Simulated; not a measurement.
# GaAs: interstitial H, part 2 of 4

What does interstitial H do to the electrons of GaAs (P6_3mc host)? The defect is relaxed in a supercell and its densities are compared with the perfect crystal's.

DFT PBE, scalar-relativistic, plane waves, PAW.

## (3) Relaxing the defect cell

Atoms within 3.2 Å of the site are nudged at random by about 0.03 Å, and the nearest get small starting moments, so that symmetry and spin can break.

input.yaml: that of step 2 with these lines changed.

```diff
@@ -10,5 +10,5 @@
     - { symbol: Ga, position: [0.333325, 0.499991, 0.833333] }
-    - { symbol: Ga, position: [0.499993, 0.166659, 0.666667] }
+    - { symbol: Ga, position: [0.5065735962, 0.1621413413, 0.6706737651] }
     - { symbol: Ga, position: [0.999993, 0.666659, 0.666667] }
-    - { symbol: Ga, position: [0.166659, 0.333325, 0.5] }
+    - { symbol: Ga, position: [0.1642909862, 0.3326018212, 0.4971265578], spin: 0.5 }
     - { symbol: Ga, position: [0.666659, 0.833325, 0.5] }
@@ -22,6 +22,6 @@
     - { symbol: Ga, position: [0.249991, 0.083325, 0.833333] }
-    - { symbol: Ga, position: [0.416659, 0.749993, 0.666667] }
+    - { symbol: Ga, position: [0.417196249, 0.7451387355, 0.6679591842] }
     - { symbol: Ga, position: [0.916659, 0.249993, 0.666667] }
     - { symbol: Ga, position: [0.083325, 0.916659, 0.5] }
-    - { symbol: Ga, position: [0.583325, 0.416659, 0.5] }
+    - { symbol: Ga, position: [0.5785161091, 0.4139709052, 0.4991800369], spin: 0.5 }
     - { symbol: Ga, position: [0.749991, 0.083325, 0.333333] }
@@ -34,5 +34,5 @@
     - { symbol: As, position: [0.520341, 0.687007, 0.833333] }
-    - { symbol: As, position: [0.687009, 0.353675, 0.666667] }
+    - { symbol: As, position: [0.6859214543, 0.3497731623, 0.6638672181] }
     - { symbol: As, position: [0.187009, 0.853675, 0.666667] }
-    - { symbol: As, position: [0.353675, 0.520341, 0.5] }
+    - { symbol: As, position: [0.3508416986, 0.5264001992, 0.502458346], spin: 0.5 }
     - { symbol: As, position: [0.853675, 0.020341, 0.5] }
@@ -48,3 +48,3 @@
     - { symbol: As, position: [0.103675, 0.437009, 0.666667] }
-    - { symbol: As, position: [0.270341, 0.103675, 0.5] }
+    - { symbol: As, position: [0.2731109188, 0.1060437735, 0.50283661] }
     - { symbol: As, position: [0.770341, 0.603675, 0.5] }
@@ -54,2 +54,5 @@
     - { symbol: As, position: [0.103675, 0.937009, 0.166667] }
+    - { symbol: H, position: [0.4134017547, 0.4143840999, 0.5823695188], spin: 0.5 }
+magnetization:
+  spin_polarized: true
 basis:
@@ -67,5 +70,10 @@
   stress: false
-  eigenvalues: true
+  eigenvalues: false
   bader: false
-  write_density: true
+  write_density: false
   volumetric_format: npy
+  populations: true
+relax:
+  adjacent_minimum: "off"
+  max_steps: 30
+  f_tol: 0.05
```

Started as:

```sh
$ dft run input.yaml --threads 8 --pin off --max-ram 16384MiB --backend cpu --events-out ev --progress --plain --runs-dir out
```

What it wrote:

```text
settings of this run that can trade accuracy for cost: output.eigenvalues: false. Do not mix this run's numbers with those of runs without the same settings; the input reference describes each key
Warning: RAYON_NUM_THREADS=8 ignored (pool sized by the plan → 8); use --threads N
Engine: dft, aarch64-unknown-linux-gnu
[... 3 set-up lines as earlier in the session ...]
Pseudopotential: H, paw, valence charge 1, recommended cutoff 420 eV (normal), H.paw
[... 1 set-up line as earlier in the session ...]
  parameter kappa = 0.804
  parameter beta = 0.06672455060314922
  exchange = pbe_x(kappa = kappa, mu = beta*pi^2/3)
  correlation = pbe_c(beta = beta)
Crystal: 49 atoms, lattice volume = 1091.611 Å³
Basis set: ecut = 420 eV, 21217 PW (Γ), exchange–correlation on 128×128×192 points (8 copies of the dense FFT grid, shifted against one another)
Bands: 405, of which v1, the nominal top of the filled ones, is band 337 counted from 1 (336 counted from 0)
Symmetry: 1 space group operations
Space group: P1 (ITA 1), of the structure as read, at distance tolerance 1.0e-4 Å
Magnetic group: BNS 1.1 (UNI 1), of the structure as read, at distance tolerance 1.0e-4 Å
k-points: 8
Non-local potential: Ga, projectors of the file, l = 0: 2, l = 1: 2, l = 2: 3, l = 3: 1
Non-local potential: As, projectors of the file, l = 0: 2, l = 1: 2, l = 2: 3, l = 3: 1
Non-local potential: H, projectors of the file, l = 0: 2, l = 1: 1
PAW form: soft (Blöchl's): semilocal exchange-correlation on the pseudo side does not see the compensation charge
PAW one-centre angular grid: Ga, 590 points (default); XC on 64 Gauss nodes
PAW one-centre angular grid: As, 590 points (default); XC on 64 Gauss nodes
PAW one-centre angular grid: H, 110 points (default); XC on 64 Gauss nodes
Initial density: superposition of atomic densities (chi_scale 0.1, normalization cell)
Starting moments: Σ|m| = 2 μB on 4 of 49 sites
Initial wavefunctions: pseudopotential atomic-orbital guess
Functional: x = pbe(κ = 0.804, μ = 0.2195149727645171), c = pbe(β = 0.06672455060314922)
iter 1 solved again at ethr=2.34e-3 eV; its pass at ethr=3.10e-3 eV (dr2=1.58e1 eV) is discarded
SCF iter   1: F=—  HF=-207372.444388 eV  |F-HF|=—  |Δ(HF+E_count)|=         —  Δρ=2.17e-2 (↑2.14e-2 ↓2.17e-2)  dr2=1.58e1  dr2_m=1.32e0  M=0.973 μB ∫|m|=1.014 μB  β_m=0.30  ethr=2.34e-3  ⟨swp⟩=1.3  Hψ=32385  notcnv=0
preconditioner: auto → Resta (q_TF=auto, 2.517 Å⁻¹)  ε∞=3.8  [insulator: Δε(μ)=0.102 eV  Ē_g=14.015 eV  σ=0.050 eV  W_gap=0.84  n_scr=300 (ndim 8)  ℏωp=23.4 eV  f_vac=0.014  D(μ)=1.55/eV (n_scr^D=0)  ε∞_Penn≈3.8]
spin=Collinear: Resta preconditioning applied to the charge; magnetization (m = ρ↑ − ρ↓) channel mixes plain (no charge-response kernel on spin).
SCF iter   2: F=—  HF=-207370.450616 eV  |F-HF|=—  |Δ(HF+E_count)|=    1.99e0  Δρ=1.61e-2 (↑1.55e-2 ↓1.61e-2)  dr2=7.83e0  dr2_m=6.59e-1  M=0.951 μB ∫|m|=0.997 μB  β_m=0.30  ethr=2.34e-3  ⟨swp⟩=2.1  Hψ=7576  notcnv=0
SCF iter   3: F=—  HF=-207369.159341 eV  |F-HF|=—  |Δ(HF+E_count)|=    1.29e0  Δρ=7.05e-3 (↑6.50e-3 ↓7.05e-3)  dr2=5.77e-1  dr2_m=3.30e-1  M=0.892 μB ∫|m|=0.946 μB  β_m=0.30  ethr=1.16e-3  ⟨swp⟩=3.7  Hψ=11044  notcnv=0  defer=74
SCF iter   4: F=—  HF=-207369.161874 eV  |F-HF|=—  |Δ(HF+E_count)|=   2.53e-3  Δρ=4.40e-3 (↑4.40e-3 ↓4.23e-3)  dr2=1.05e-1  dr2_m=1.64e-1  M=0.927 μB ∫|m|=0.982 μB  β_m=0.30  ethr=8.57e-5  ⟨swp⟩=2.2  Hψ=10902  notcnv=0  defer=873
SCF iter   5: F=—  HF=-207369.195101 eV  |F-HF|=—  |Δ(HF+E_count)|=   3.32e-2  Δρ=3.00e-3 (↑3.00e-3 ↓2.91e-3)  dr2=2.30e-2  dr2_m=8.20e-2  M=0.941 μB ∫|m|=1.001 μB  β_m=0.30  ethr=1.55e-5  ⟨swp⟩=2.0  Hψ=7014  notcnv=0  defer=873
SCF iter   6: F=—  HF=-207369.213741 eV  |F-HF|=—  |Δ(HF+E_count)|=   1.86e-2  Δρ=2.08e-3 (↑2.04e-3 ↓2.08e-3)  dr2=6.62e-3  dr2_m=4.10e-2  M=0.946 μB ∫|m|=1.012 μB  β_m=0.30  ethr=3.42e-6  ⟨swp⟩=3.0  Hψ=11340  notcnv=0  defer=934
Mixer restart at iter 6: flushing history
spin-set hold released at iteration 6 (site moments contracting): the magnetisation degrees of freedom join the quasi-Newton model from the next iteration; the mixer history was flushed
SCF iter   7: F=—  HF=-207369.219431 eV  |F-HF|=—  |Δ(HF+E_count)|=   5.69e-3  Δρ=1.47e-3 (↑1.46e-3 ↓1.47e-3)  dr2=3.98e-3  dr2_m=2.05e-2  M=0.947 μB ∫|m|=1.017 μB  β_m=0.65  ethr=9.84e-7  ⟨swp⟩=2.0  Hψ=6635  notcnv=0  defer=934
SCF iter   8: F=—  HF=-207369.229304 eV  |F-HF|=—  |Δ(HF+E_count)|=   9.87e-3  Δρ=8.36e-5 (↑8.36e-5 ↓8.09e-5)  dr2=3.73e-4  dr2_m=1.84e-5  M=0.950 μB ∫|m|=1.036 μB  β_m=0.67  ethr=5.92e-7  ⟨swp⟩=2.6  Hψ=11240  notcnv=0  defer=951
SCF iter   9: F=—  HF=-207369.229798 eV  |F-HF|=—  |Δ(HF+E_count)|=   4.94e-4  Δρ=5.60e-5 (↑5.60e-5 ↓5.58e-5)  dr2=1.55e-4  dr2_m=5.23e-6  M=0.951 μB ∫|m|=1.039 μB  β_m=0.84  ethr=5.54e-8  ⟨swp⟩=2.0  Hψ=10925  notcnv=0  defer=983
SCF iter  10: F=—  HF=-207369.230101 eV  |F-HF|=—  |Δ(HF+E_count)|=   3.03e-4  Δρ=2.78e-5 (↑2.78e-5 ↓2.51e-5)  dr2=4.76e-5  dr2_m=7.91e-7  M=0.951 μB ∫|m|=1.040 μB  β_m=0.76  ethr=2.31e-8  ⟨swp⟩=2.0  Hψ=8963  notcnv=0  defer=983
SCF iter  11: F=-207369.230173 eV  HF=-207369.230167 eV  |F-HF|=5.42e-6  |Δ(HF+E_count)|=   6.58e-5  Δρ=7.80e-6 (↑7.80e-6 ↓7.77e-6)  dr2=5.32e-6  dr2_m=5.87e-9  M=0.952 μB ∫|m|=1.041 μB  ethr=7.07e-9  ⟨swp⟩=3.1  Hψ=17314  notcnv=0
SCF 1 converged in 11 iterations: F = -207369.230173 eV  dr2 = 5.32e-6
relax step   1: F+E_penalty+E_count = -207369.23017256 eV  Δ(F+E_penalty+E_count) = +0.000e0 eV  max|allowed force component| = 7.753e-1 eV/Å  Δτ_max = 0.0000 Å  (11 SCF iters, dr2 threshold 6.25e-5 eV, accepted)
[... 16 lines left out ...]
relax step   2: F+E_penalty+E_count = -207369.47410287 eV  Δ(F+E_penalty+E_count) = -2.439e-1 eV  max|allowed force component| = 4.119e-1 eV/Å  Δτ_max = 0.1949 Å  (7 SCF iters, dr2 threshold 3.76e-5 eV, accepted)
[... 12 lines left out ...]
relax step   3: F+E_penalty+E_count = -207369.55132154 eV  Δ(F+E_penalty+E_count) = -7.722e-2 eV  max|allowed force component| = 4.343e-1 eV/Å  Δτ_max = 0.1956 Å  (7 SCF iters, dr2 threshold 1.06e-5 eV, accepted)
[... 10 lines left out ...]
relax step   4: F+E_penalty+E_count = -207369.60845319 eV  Δ(F+E_penalty+E_count) = -5.713e-2 eV  max|allowed force component| = 3.372e-1 eV/Å  Δτ_max = 0.2000 Å  (6 SCF iters, dr2 threshold 5.32e-5 eV, accepted)
[... 10 lines left out ...]
relax step   5: F+E_penalty+E_count = -207369.62444430 eV  Δ(F+E_penalty+E_count) = -1.599e-2 eV  max|allowed force component| = 1.774e-1 eV/Å  Δτ_max = 0.1716 Å  (6 SCF iters, dr2 threshold 6.85e-5 eV, accepted)
[... 10 lines left out ...]
relax step   6: F+E_penalty+E_count = -207369.63253860 eV  Δ(F+E_penalty+E_count) = -8.094e-3 eV  max|allowed force component| = 8.499e-2 eV/Å  Δτ_max = 0.0865 Å  (6 SCF iters, dr2 threshold 8.72e-6 eV, accepted)
[... 12 lines left out ...]
relax step   7: F+E_penalty+E_count = -207369.63474938 eV  Δ(F+E_penalty+E_count) = -2.211e-3 eV  max|allowed force component| = 2.182e-2 eV/Å  Δτ_max = 0.0320 Å  (8 SCF iters, accepted)
SCF converged after 8 iterations
Magnetization: 0.9833 μB (336.9917 up, 336.0083 down)
Absolute magnetization: 1.0589 μB (∫|ρ↑−ρ↓|, with the PAW one-centre terms)
Spin contamination: 0.0057 ħ² per cell (⟨S²⟩ above its minimum at these occupations)
Per-site moments (μB) at R_I (Å): [(0.0006889835154196541, 1.0098996570486718), (0.001168303318256141, 1.0100202297449643), (0.0009142107201539135, 1.0097335977586452), (0.0020098664098554195, 1.0103717084945456), (0.0017839974266698672, 1.009911884549635), (0.0014589172928828667, 1.0097567920365744), (0.013362361828865904, 1.0012747536767772), (0.0006037606842351145, 1.0091678556772343), (0.0006758983709962425, 1.0086066995473062), (0.005354067821719369, 1.0094316222321429), (0.004910114492928945, 1.0091269285741906), (0.000670379622760963, 1.0083083218704714), (0.008151894857652641, 1.010055963592715), (0.005022171681839179, 1.0054804275497728), (0.0021371857646768403, 1.0117622792842185), (0.0015947497006982237, 1.007341157768262), (0.00942695678202233, 1.005527163813925), (0.00488398191142692, 1.0044295541797443), (0.00028963619698233937, 1.0086054935076032), (0.01100291095891022, 1.006208830585348), (0.0017683959866053908, 1.006415374984013), (0.10500118887554061, 1.0141934103820238), (0.001018826355100999, 1.008259565139852), (0.009327442871343166, 1.0100406363368353), (0.00308274340502663, 1.008259565139852), (0.0038432585372157975, 1.0100406363368353), (0.009291330818574283, 1.007228721339674), (0.004338176417145046, 1.0054804275497728), (0.004608825852431044, 1.0044295541797443), (0.0029062154146965663, 1.005527163813925), (0.005472364277119336, 0.675866362297236), (0.0027794577359358283, 1.0097716548375621), (0.021352332226228645, 1.0086054935076032), (0.006393399547332118, 1.006208830585348), (0.013006088395519814, 1.006415374984013), (0.020658937512749147, 1.0086793493252337), (0.00457923217607089, 1.0098996570486718), (0.0020590019526530983, 1.0083083218704714), (0.0009411221101812109, 1.0097335977586452), (0.0005908837993666062, 1.009911884549635), (0.005273819070298544, 1.0102156961387336), (0.0035137691389876304, 1.0096735057532622), (0.0021119696582771064, 1.0094316222321429), (0.002728127542014231, 1.0090830864227605), (0.003789265592985643, 1.0012747536767772), (0.024860959513429013, 1.0091678556772343), (0.0006911977419083698, 1.0086066995473062), (0.0013755738802864648, 1.0100178936245674), (0.10781450340582188, 0.675866362297236)]
Free energy (F): -207369.634749 eV
Harris-Foulkes:  -207369.634749 eV  (|F-HF|=3.06e-9)
Internal energy: -207369.633460 eV  (E = F + TS)
E sigma→0 (E₀):  -207369.634105 eV
Entropy (-TS):   -0.001289 eV (-0.026 meV/atom)
Fermi energy:    8.569864 eV
--- Per-component energies (eV) ---
  E_band       = -7528.993813
  E_kinetic    = 5278.517637
  E_local      = -94325.314278  (includes V_loc(G=0)·N_el)
  E_nonlocal   = -5896.933659
  E_hartree    = 47517.655651
  E_xc         = -3571.281412
  E_vxc        = -3310.170543  (∫ρ·V_xc dr)
  E_paw        = -91783.362061  (= ΣΔE_a)
  E_vpaw       = -4310.399090  (= ΣTr[D̂ρ^β])
  E_aug_tail   = -0.003962  (compensation charges beyond the density's cutoff)
  E_ewald      = -64588.911376
  E_smearing   = -0.001289  (= −TS)
  E_closure    = -0.000000  (closes the sum)
  Σ components = -207369.634749   (vs F -207369.634749, Δ=0.00e0)
--- Forces (eV/Å), atoms counted from 1 ---
  atom   1  Ga    -0.00051608    -0.00095428    -0.00466958
  atom   2  Ga    -0.00020234     0.00188785     0.00429730
  atom   3  Ga     0.00235416    -0.00116347    -0.00263892
  atom   4  Ga     0.00684806    -0.00437085     0.00591777
  atom   5  Ga    -0.00732853     0.00322359     0.00414654
  atom   6  Ga    -0.00089740    -0.00076144    -0.00067902
  atom   7  Ga     0.00260329     0.01527060    -0.01391203
  atom   8  Ga    -0.00214932    -0.00108359     0.00387809
  atom   9  Ga    -0.00158667     0.00019776    -0.00024948
  atom  10  Ga    -0.00409711     0.00522029     0.00097854
  atom  11  Ga     0.00423490     0.00479220    -0.00171474
  atom  12  Ga     0.00172860    -0.00189353     0.00003347
  atom  13  Ga    -0.00764999     0.00088544     0.00150270
  atom  14  Ga     0.00234953     0.00527948     0.00283841
  atom  15  Ga    -0.00280253     0.00074635     0.00065970
  atom  16  Ga     0.00309859    -0.00007539     0.00129464
  atom  17  Ga    -0.00411185    -0.00571796     0.00025955
  atom  18  Ga    -0.00406216     0.00251028     0.00183435
  atom  19  Ga    -0.00232768    -0.00240668    -0.00497301
  atom  20  Ga     0.00782867    -0.00247948     0.00383085
  atom  21  Ga    -0.00551152     0.00615993     0.00038421
  atom  22  Ga    -0.00014548     0.01846786     0.00213588
  atom  23  Ga     0.00399569    -0.00011839    -0.00468153
  atom  24  Ga     0.00915411     0.00220960     0.00348517
  atom  25  As    -0.00277505     0.00048512    -0.00028506
  atom  26  As    -0.00070427    -0.00156252    -0.00814066
  atom  27  As     0.00129058    -0.00286269    -0.00599878
  atom  28  As     0.00912286     0.00082957    -0.01153459
  atom  29  As    -0.00363136     0.00337908    -0.01261655
  atom  30  As     0.00217862     0.00098619    -0.00255241
  atom  31  As    -0.00212728    -0.01616636     0.02104440
  atom  32  As     0.00230766     0.00159918     0.00320682
  atom  33  As    -0.00762812     0.00471439    -0.00453267
  atom  34  As     0.00966027    -0.01012241     0.00365031
  atom  35  As    -0.00585814    -0.00861416    -0.00263810
  atom  36  As     0.00861710     0.01125659     0.00070004
  atom  37  As    -0.00432808    -0.00234175     0.00363976
  atom  38  As     0.00235999    -0.00551514     0.00265301
  atom  39  As     0.00038562     0.00178816     0.00001393
  atom  40  As     0.00129176    -0.00036606    -0.00088981
  atom  41  As     0.01218093     0.00087396     0.00094517
  atom  42  As     0.00319519    -0.00020257     0.00461986
  atom  43  As    -0.00513387    -0.00233950     0.00315836
  atom  44  As    -0.00296070     0.00383640    -0.00326376
  atom  45  As    -0.00264746    -0.00306176    -0.00238526
  atom  46  As    -0.00186906    -0.00149808     0.01308604
  atom  47  As    -0.00169104    -0.00031711    -0.00165416
  atom  48  As    -0.00066230     0.00120091    -0.00318502
  atom  49  H     -0.01138583    -0.02182160    -0.00100376
  max |Σ_I F_I| component: 1.60e-5 eV/Å
--- Relaxed structure (7 steps of the walk, 7 accepted, 0 SCFs on fresh bases) ---
  F+E_penalty+E_count = -207369.63474938 eV   max|allowed force component| = 2.182e-2 eV/Å
  atoms:
    - { symbol: Ga, position: [0.16641486811732975, 0.8326454461720715, -0.0017888794596724877] }
    - { symbol: Ga, position: [0.6667074737517739, 0.33302793424230404, -0.0016880879732030923] }
    - { symbol: Ga, position: [0.8323805873743518, 0.9991797731304757, 0.8312809307012583] }
    - { symbol: Ga, position: [0.33414091362725756, 0.5001664890007455, 0.8302051899204489] }
    - { symbol: Ga, position: [0.49866078621298093, 0.16991072459570128, 0.6643424570214711] }
    - { symbol: Ga, position: [0.9995793037996568, 0.6654241515998554, 0.6654511427236133] }
    - { symbol: Ga, position: [0.1522624918438147, 0.32311393397463983, 0.49416241533325195] }
    - { symbol: Ga, position: [0.6655726052039351, 0.8331805130702334, 0.4974530239572206] }
    - { symbol: Ga, position: [0.8310670235406898, 0.5002917973592655, 0.3302106099000777] }
    - { symbol: Ga, position: [0.33202219276889294, 0.9979344685563925, 0.3317289896495185] }
    - { symbol: Ga, position: [0.49817786804677816, 0.6657418494599731, 0.16448018148601512] }
    - { symbol: Ga, position: [0.9995035072473164, 0.1644271179814632, 0.1630224211276909] }
    - { symbol: Ga, position: [0.08415867903796187, 0.4174390865186155, 0.0003549853307670964] }
    - { symbol: Ga, position: [0.58550255356568, 0.9175993072035492, 0.0022542326288518405] }
    - { symbol: Ga, position: [0.7492752341426547, 0.5833631297106772, 0.8315414053724465] }
    - { symbol: Ga, position: [0.25114203673829755, 0.08370991839225927, 0.83290996949736] }
    - { symbol: Ga, position: [0.4184500998669082, 0.759562270396388, 0.6709287123459957] }
    - { symbol: Ga, position: [0.9188382080156402, 0.2483631496734425, 0.6686559401062111] }
    - { symbol: Ga, position: [0.08145006126217891, 0.9139302552353274, 0.4976087562537781] }
    - { symbol: Ga, position: [0.5912899361113582, 0.4121225500715029, 0.4971133781167148] }
    - { symbol: Ga, position: [0.748530360117065, 0.08115460682216927, 0.33229079358854285] }
    - { symbol: Ga, position: [0.2534408479416914, 0.5805322223906714, 0.3376200792624664] }
    - { symbol: Ga, position: [0.4153264526968633, 0.24911751130384724, 0.16422821958196906] }
    - { symbol: Ga, position: [0.9175170396589765, 0.7484363412678122, 0.16566914432362198] }
    - { symbol: As, position: [0.3542186738958236, 0.019162242850626787, -0.0011327556557553242] }
    - { symbol: As, position: [0.8535496397112835, 0.519715175045712, -0.0015580150311069602] }
    - { symbol: As, position: [0.022344420973709977, 0.1860734030911682, 0.8349333282528102] }
    - { symbol: As, position: [0.5221695222996245, 0.6907625455143338, 0.8352212428734165] }
    - { symbol: As, position: [0.6905377646100337, 0.3525556262523112, 0.665877184005077] }
    - { symbol: As, position: [0.18474122342887733, 0.8543564179251666, 0.6656650000423677] }
    - { symbol: As, position: [0.3652043793211506, 0.508640005006907, 0.5216566980880328] }
    - { symbol: As, position: [0.8540764285841125, 0.020471168783241595, 0.49983215784183527] }
    - { symbol: As, position: [0.0214947940033354, 0.6840182248227964, 0.33227243222874187] }
    - { symbol: As, position: [0.5183219976112339, 0.1836849276983262, 0.3299228619057498] }
    - { symbol: As, position: [0.6881399998687014, 0.8517457435721876, 0.16722711588099592] }
    - { symbol: As, position: [0.1875346477999817, 0.353618082759605, 0.16749595263625816] }
    - { symbol: As, position: [0.2693705201111246, 0.6026331245661083, -0.002801524652547044] }
    - { symbol: As, position: [0.7692641070793453, 0.10291315764017717, -0.0022015185954254446] }
    - { symbol: As, position: [0.9362029139228769, 0.7700069601455337, 0.8317256757181276] }
    - { symbol: As, position: [0.43700195013832005, 0.2706185733462629, 0.8316701093932619] }
    - { symbol: As, position: [0.6032240468636596, 0.9397625684930231, 0.6642859936604539] }
    - { symbol: As, position: [0.10164663524394295, 0.4352326643274381, 0.6652787560199461] }
    - { symbol: As, position: [0.26764926636326664, 0.10071270039900355, 0.4975582804081483] }
    - { symbol: As, position: [0.7711307646098688, 0.6044097914886346, 0.49787487420894316] }
    - { symbol: As, position: [0.9297373674704774, 0.26762370144831754, 0.326661138062939] }
    - { symbol: As, position: [0.43527879535891156, 0.7679114879113091, 0.331488932911445] }
    - { symbol: As, position: [0.6015352751308861, 0.43628060478237385, 0.1640270120184519] }
    - { symbol: As, position: [0.10304704160661238, 0.9353926017295495, 0.1648050921208748] }
    - { symbol: H, position: [0.42135846020278234, 0.45545099037050185, 0.6286482017605408] }
--- Löwdin populations: 49 sites ---
  site symbol       q [e]    m [muB]
     0     Ga     12.9386     0.0023
     1     Ga     12.9386     0.0027
     2     Ga     12.9382     0.0028
     3     Ga     12.9448     0.0071
     4     Ga     12.9457     0.0066
     5     Ga     12.9371     0.0031
     6     Ga     12.9322     0.0301
     7     Ga     12.9364     0.0002
     8     Ga     12.9394     0.0027
     9     Ga     12.9396     0.0141
    10     Ga     12.9408     0.0134
    11     Ga     12.9386     0.0025
    12     Ga     12.9392     0.0189
    13     Ga     12.9483     0.0121
    14     Ga     12.9381     0.0033
    15     Ga     12.9390     0.0037
    16     Ga     12.9388     0.0208
    17     Ga     12.9488     0.0119
    18     Ga     12.9394     0.0009
    19     Ga     12.9392     0.0241
    20     Ga     12.9381     0.0046
    21     Ga     12.9842     0.2867
    22     Ga     12.9397     0.0026
    23     Ga     12.9401     0.0222
    24     As     15.0181     0.0052
    25     As     15.0175     0.0065
    26     As     15.0177     0.0171
    27     As     15.0112     0.0077
    28     As     15.0115     0.0080
    29     As     15.0168     0.0048
    30     As     14.9512     0.0081
    31     As     15.0204     0.0048
    32     As     15.0144     0.0340
    33     As     15.0162     0.0111
    34     As     15.0168     0.0242
    35     As     15.0141     0.0326
    36     As     15.0190     0.0099
    37     As     15.0177     0.0034
    38     As     15.0187     0.0014
    39     As     15.0166     0.0009
    40     As     15.0176     0.0113
    41     As     15.0167     0.0060
    42     As     15.0171     0.0037
    43     As     15.0160     0.0042
    44     As     15.0217     0.0087
    45     As     15.0136     0.0395
    46     As     15.0178     0.0011
    47     As     15.0175     0.0021
    48      H      1.0223     0.2016
  spilling = 0.001543 (of n_electrons = 673.000000)
settings of this run that can trade accuracy for cost: output.eigenvalues: false. Do not mix this run's numbers with those of runs without the same settings; the input reference describes each key
```

Run time: 9.4 min. Hardware: 8 threads of Arm Neoverse V2, shared host; peak memory 12 GiB.

| step | energy from step 1 (eV) | largest force component (eV/Å) |
| --- | --- | --- |
| 1 | 0.000 | 0.775 |
| 2 | -0.244 | 0.412 |
| 3 | -0.321 | 0.434 |
| 4 | -0.378 | 0.337 |
| 5 | -0.394 | 0.177 |
| 6 | -0.402 | 0.085 |
| 7 | -0.405 | 0.022 |

[end of part 2 of 4]
